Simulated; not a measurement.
**YTe: stress in a strained cell**

Aim: deform YTe (equal xy, yz and zx engineering shear strains of +1 %) and compute stress, forces and field gradients with LAPW, PAW and all-electron datasets made for the crystal.

Computed with an electronic-structure code (DFT PBEsol, scalar-relativistic, unless a step's input says otherwise).

## (1) The system as given

The structure is cubic, space group Fm-3m (No. 225). The conventional cell has a = 6.095 Å, b = 6.095 Å, c = 6.095 Å, α = 90.00°, β = 90.00°, γ = 90.00°. Y (site symmetry m-3m) has 6 Te at 3.05 Å as nearest neighbours. Around Te (site symmetry m-3m) lie 6 Y at 3.05 Å.

Coordinates:

```cif
data_structure
_symmetry_space_group_name_H-M 'P 1'
_symmetry_Int_Tables_number 1
_cell_length_a 4.3098
_cell_length_b 4.3098
_cell_length_c 4.3098
_cell_angle_alpha 60.000
_cell_angle_beta 60.000
_cell_angle_gamma 60.000
_cell_volume 56.61
loop_
_atom_site_label
_atom_site_type_symbol
_atom_site_fract_x
_atom_site_fract_y
_atom_site_fract_z
_atom_site_occupancy
Y1 Y 0.00000 0.00000 0.00000 1
Te1 Te 0.50000 0.50000 0.50000 1
```

Atoms are numbered in the order of the input: Y1, Te2.

## (2) After the deformation

Space group Fm-3m before, R-3m after.

## (3) Full-potential LAPW

Input file input.yaml:

```yaml
crystal:
  lattice:
    - [0.030475, 3.0627375, 3.0627375]
    - [3.0627375, 0.030475, 3.0627375]
    - [3.0627375, 3.0627375, 0.030475]
  atoms:
    - { symbol: "Y", position: [0.0, 0.0, 0.0] }
    - { symbol: Te, position: [0.5, 0.5, 0.5] }
kpoints:
  mp_grid: { grid: [12, 12, 12] }
  band_path:
    path:
      - [0.0, 0.0, 0.0]
      - [0.5, 0.5, 0.5]
      - [0.247543133, 0.5, 0.752456867]
      - [-0.247543133, 0.247543133, 0.5]
      - [0.0, 0.0, 0.5]
      - [0.0, 0.0, 0.0]
      - [-0.3737715665, 0.0, 0.3737715665]
      - [0.0, 0.3737715665, 0.6262284335]
      - [0.0, 0.5, 0.5]
    npoints: 5
scf:
  occupations: { method: fermi_dirac, width: 0.05 }
hamiltonian:
  xc: pbesol
  pseudopotentials: { kind: all_electron, lapw: { basis_error: 0.0005 } }
output:
  forces: true
  stress: true
  eigenvalues: true
```

On the command line:

```console
dft run input.yaml --threads 1 --pin off --max-ram 3072MiB --backend cpu --events-out ev --progress --plain --runs-dir out
```

The program printed (excerpt; [...] marks lines left out):

```text
LAPW: plane waves up to 7.284 Å⁻¹, error target 5.0e-4 eV per atom; small_component_spin mean_spin; Y in spheres of 1.490 Å, 27 of its electrons in bands, Dirac shells []; Te in spheres of 1.558 Å, 24 of its electrons in bands, Dirac shells []
[...]
Pseudopotentials: kind: all_electron
Pseudopotential: Y, LAPW, valence charge 27, Koelling and Harmon's equation, gaussian nucleus
Pseudopotential: Te, LAPW, valence charge 24, Koelling and Harmon's equation, gaussian nucleus
Functional definition: PBEsol
[...]
Crystal: 2 atoms, lattice volume = 56.602 Å³
Basis set: ecut = 202.12999740022642 eV, 339 PW (Γ), FFT grids on a1−a3, a2−a3, a3, exchange–correlation at level 2
Bands: 31, of which v1, the nominal top of the filled ones, is band 26 counted from 1 (25 counted from 0)
Symmetry: 12 space group operations
Space group: R-3m (ITA 166), of the structure as read, at distance tolerance 3.8e-5 Å
k-points: 189 of 1728
[...]
SCF iter   1: F=—  HF=-276874.475006 eV  |F-HF|=—  |Δ(HF+E_count)|=         —  Δρ=1.02e-2  dr2=1.21e-1  ethr=2.37e-4  ⟨swp⟩=3.0  Hψ=36629  notcnv=0
[...]
the basis was enlarged: its passes take 170.8 KiB over the memory plan, 1 of 1 planned eigensolver slots
[...]
SCF iter   8: F=-276874.447522 eV  HF=-276874.447522 eV  |F-HF|=1.15e-8  |Δ(HF+E_count)|=   8.56e-8  Δρ=1.26e-5  dr2=7.71e-8  ethr=1.45e-8  ⟨swp⟩=2.0  Hψ=17743  notcnv=0
[...]
NSCF: frozen V_eff on 41 k-points
SCF converged after 8 iterations
Free energy (F): -276874.447522 eV
[...]
E sigma→0 (E₀):  -276874.444030 eV
Entropy (-TS):   -0.006985 eV (-3.492 meV/atom)
Fermi energy:    14.262349 eV
[...]
--- Forces (eV/Å), atoms counted from 1 ---
  atom   1  Y      0.00000000    -0.00000000     0.00000000
  atom   2  Te     0.00000000     0.00000000    -0.00000000
[...]
--- Stress (GPa, compression-positive) ---
       -0.497043      -0.098698      -0.098698
       -0.098698      -0.497043      -0.098698
       -0.098698      -0.098698      -0.497043
  P = ⅓ Tr σ = -0.4970 GPa (-4.970 kbar)
--- Band table (eV; the first three rows and the last of 189) ---
[...]
```

It took 28 s on 1 thread of Intel Xeon 6975P-C (Granite Rapids), shared host; peak memory 0.78 GiB.

Result: pressure -0.50 GPa; no gap.

## (4) PAW on the default files

Input file input.yaml:

```yaml
crystal:
  lattice:
    - [0.030475, 3.0627375, 3.0627375]
    - [3.0627375, 0.030475, 3.0627375]
    - [3.0627375, 3.0627375, 0.030475]
  atoms:
    - { symbol: "Y", position: [0.0, 0.0, 0.0] }
    - { symbol: Te, position: [0.5, 0.5, 0.5] }
kpoints:
  mp_grid: { grid: [12, 12, 12] }
scf:
  occupations: { method: fermi_dirac, width: 0.05 }
hamiltonian:
  xc: pbesol
  pseudopotentials: { kind: paw }
output:
  forces: true
  stress: true
  eigenvalues: true
  efg: { contact_densities: true }
```

On the command line:

```console
dft run input.yaml --threads 1 --pin off --max-ram 3072MiB --backend cpu --events-out ev --progress --plain --runs-dir out
```

The program printed (excerpt; [...] marks lines left out):

```text
Y, Te: output.efg is read without spin–orbit coupling, which moves field gradients at and beside such atoms by some per cent and up to a factor of two; PAW files take it under magnetization.noncollinear and magnetization.spin_orbit
[...]
Pseudopotentials: kind: paw
Pseudopotential: Y, paw, valence charge 11, recommended cutoff 420 eV (normal)
Pseudopotential: Te, paw, valence charge 16, recommended cutoff 420 eV (normal)
[... 1 set-up line as earlier in the session ...]
[...]
Crystal: 2 atoms, lattice volume = 56.602 Å³
Basis set: ecut = 420 eV, 1103 PW (Γ), exchange–correlation on 60×60×60 points (8 copies of the dense FFT grid, shifted against one another)
Bands: 18, of which v1, the nominal top of the filled ones, is band 14 counted from 1 (13 counted from 0)
[... 2 set-up lines as earlier in the session ...]
k-points: 189 of 1728
[...]
Free energy (F): -10699.348090 eV
[...]
E sigma→0 (E₀):  -10699.344597 eV
Entropy (-TS):   -0.006986 eV (-3.493 meV/atom)
Fermi energy:    12.209765 eV
[...]
--- Forces (eV/Å), atoms counted from 1 ---
  atom   1  Y     -0.00000000    -0.00000000     0.00000000
  atom   2  Te     0.00000000     0.00000000     0.00000000
[...]
--- Stress (GPa, compression-positive) ---
       -0.507917      -0.098720      -0.098720
       -0.098720      -0.507917      -0.098720
       -0.098720      -0.098720      -0.507917
  P = ⅓ Tr σ = -0.5079 GPa (-5.079 kbar)
--- PAW observables at the nuclei: V_zz in 10²¹ V/m², potentials from the cell's mean, atoms counted from 1 ---
  atom   1  Y  V_zz =    -0.058756   η = 0.0000   by run symmetry: allowed
            electrostatic potential = -5716.683759 V   contact ρ = 443140.897815 e/Å³
  atom   2  Te V_zz =    +0.703049   η = 0.0000   by run symmetry: allowed
            electrostatic potential = -8650.053515 V   contact ρ = 1466616.676798 e/Å³
--- Band table (eV; the first three rows and the last of 189) ---
[... band rows left out ...]
[...]
```

It took 7.5 s on 1 thread of Intel Xeon 6975P-C (Granite Rapids), shared host; peak memory 0.59 GiB.

In short: pressure -0.51 GPa; no gap; Vzz Y1 -0.06 (η = 0.00), Te2 0.70 (η = 0.00) (10²¹ V/m²).

## (5) Datasets made for this crystal

Changes to input.yaml since step 4:

```diff
@@ -14,3 +14,3 @@
   xc: pbesol
-  pseudopotentials: { kind: paw }
+  pseudopotentials: { kind: all_electron, datasets: crystal }
 output:
```

On the command line:

```console
dft run input.yaml --threads 1 --pin off --max-ram 3072MiB --backend cpu --events-out ev --progress --plain --runs-dir out
```

The program printed (excerpt; [...] marks lines left out):

```text
[...]
band count auto-derived: 20 (N_el = 27.0; filled up to band 14; 18 by the electrons, moments and atoms)
Y, Te: output.efg is read without spin–orbit coupling, which moves field gradients at and beside such atoms by some per cent and up to a factor of two; PAW files take it under magnetization.noncollinear and magnetization.spin_orbit
[...]
[... 1 set-up line as earlier in the session ...]
Pseudopotential: Y, paw, valence charge 11, recommended cutoff 240 eV (normal), Koelling and Harmon's equation, gaussian nucleus
Pseudopotential: Te, paw, valence charge 16, recommended cutoff 240 eV (normal), Koelling and Harmon's equation, gaussian nucleus
[... 1 set-up line as earlier in the session ...]
[...]
Crystal: 2 atoms, lattice volume = 56.602 Å³
Basis set: ecut = 240 eV, 495 PW (Γ), exchange–correlation on 48×48×48 points (8 copies of the dense FFT grid, shifted against one another)
[...]
  atom   1  Y     -0.00000000     0.00000000    -0.00000000
  atom   2  Te     0.00000000    -0.00000000    -0.00000000
[...]
--- Stress (GPa, compression-positive) ---
       -0.497717      -0.098647      -0.098647
       -0.098647      -0.497717      -0.098647
       -0.098647      -0.098647      -0.497717
  P = ⅓ Tr σ = -0.4977 GPa (-4.977 kbar)
--- PAW observables at the nuclei: V_zz in 10²¹ V/m², potentials from the cell's mean, atoms counted from 1 ---
  atom   1  Y  V_zz =    -0.054506   η = 0.0000   by run symmetry: allowed
            electrostatic potential = -5714.794577 V   contact ρ = 443205.713603 e/Å³
  atom   2  Te V_zz =    +0.687771   η = 0.0000   by run symmetry: allowed
            electrostatic potential = -8648.058296 V   contact ρ = 1466442.465446 e/Å³
--- Band table (eV; the first three rows and the last of 189) ---
  k-point 0: bands = ["-29.4105", "-23.5465", "-23.5465", "-23.5191", "-23.5179", "-23.5179", "-9.4371", "-9.4291", "-9.4291", "0.9781", "11.9965", "12.0883", "12.0883", "13.8957", "14.0196", "14.0196", "14.5970", "14.5970", "15.6873"]
[...]
```

Run time: 16 s. Hardware: 1 thread of Intel Xeon 6975P-C (Granite Rapids), shared host; peak memory 0.77 GiB.

Read from it: pressure -0.50 GPa; no gap; Vzz Y1 -0.05 (η = 0.00), Te2 0.69 (η = 0.00) (10²¹ V/m²).

## (6) Stress and forces compared

Stress (GPa, compression positive):

| method | xx | yy | zz | yz | xz | xy |
| --- | --- | --- | --- | --- | --- | --- |
| LAPW | -0.50 | -0.50 | -0.50 | -0.10 | -0.10 | -0.10 |
| PAW | -0.51 | -0.51 | -0.51 | -0.10 | -0.10 | -0.10 |
| crystal datasets | -0.50 | -0.50 | -0.50 | -0.10 | -0.10 | -0.10 |

```
          method  pressure (GPa)  Vzz Y1 (10²¹ V/m²)  Vzz Te2 (10²¹ V/m²)  SCF cycles, all passes
            LAPW           -0.50                   –                    –                       8
             PAW           -0.51               -0.06                 0.70                       8
crystal datasets           -0.50               -0.05                 0.69                       9
```

## (7) Outcome

| quantity | value |
| --- | --- |
| pressure | LAPW -0.50, PAW -0.51, crystal datasets -0.50 GPa |
| largest shear or deviatoric stress (LAPW) | 0.10 GPa |

What this shows: The largest part of the stress beyond the pressure is 0.10 GPa in size; the atoms are carried along and not relaxed. No run of the undeformed cell stands beside it, so the pressure holds what the given cell had before the change. PAW: stress within 0.01 GPa of LAPW. Crystal datasets: stress within 0.01 GPa of LAPW. Spin-orbit coupling is left out, though the cell holds Te; in elements this heavy it can shift bands and gaps by tenths of an eV.
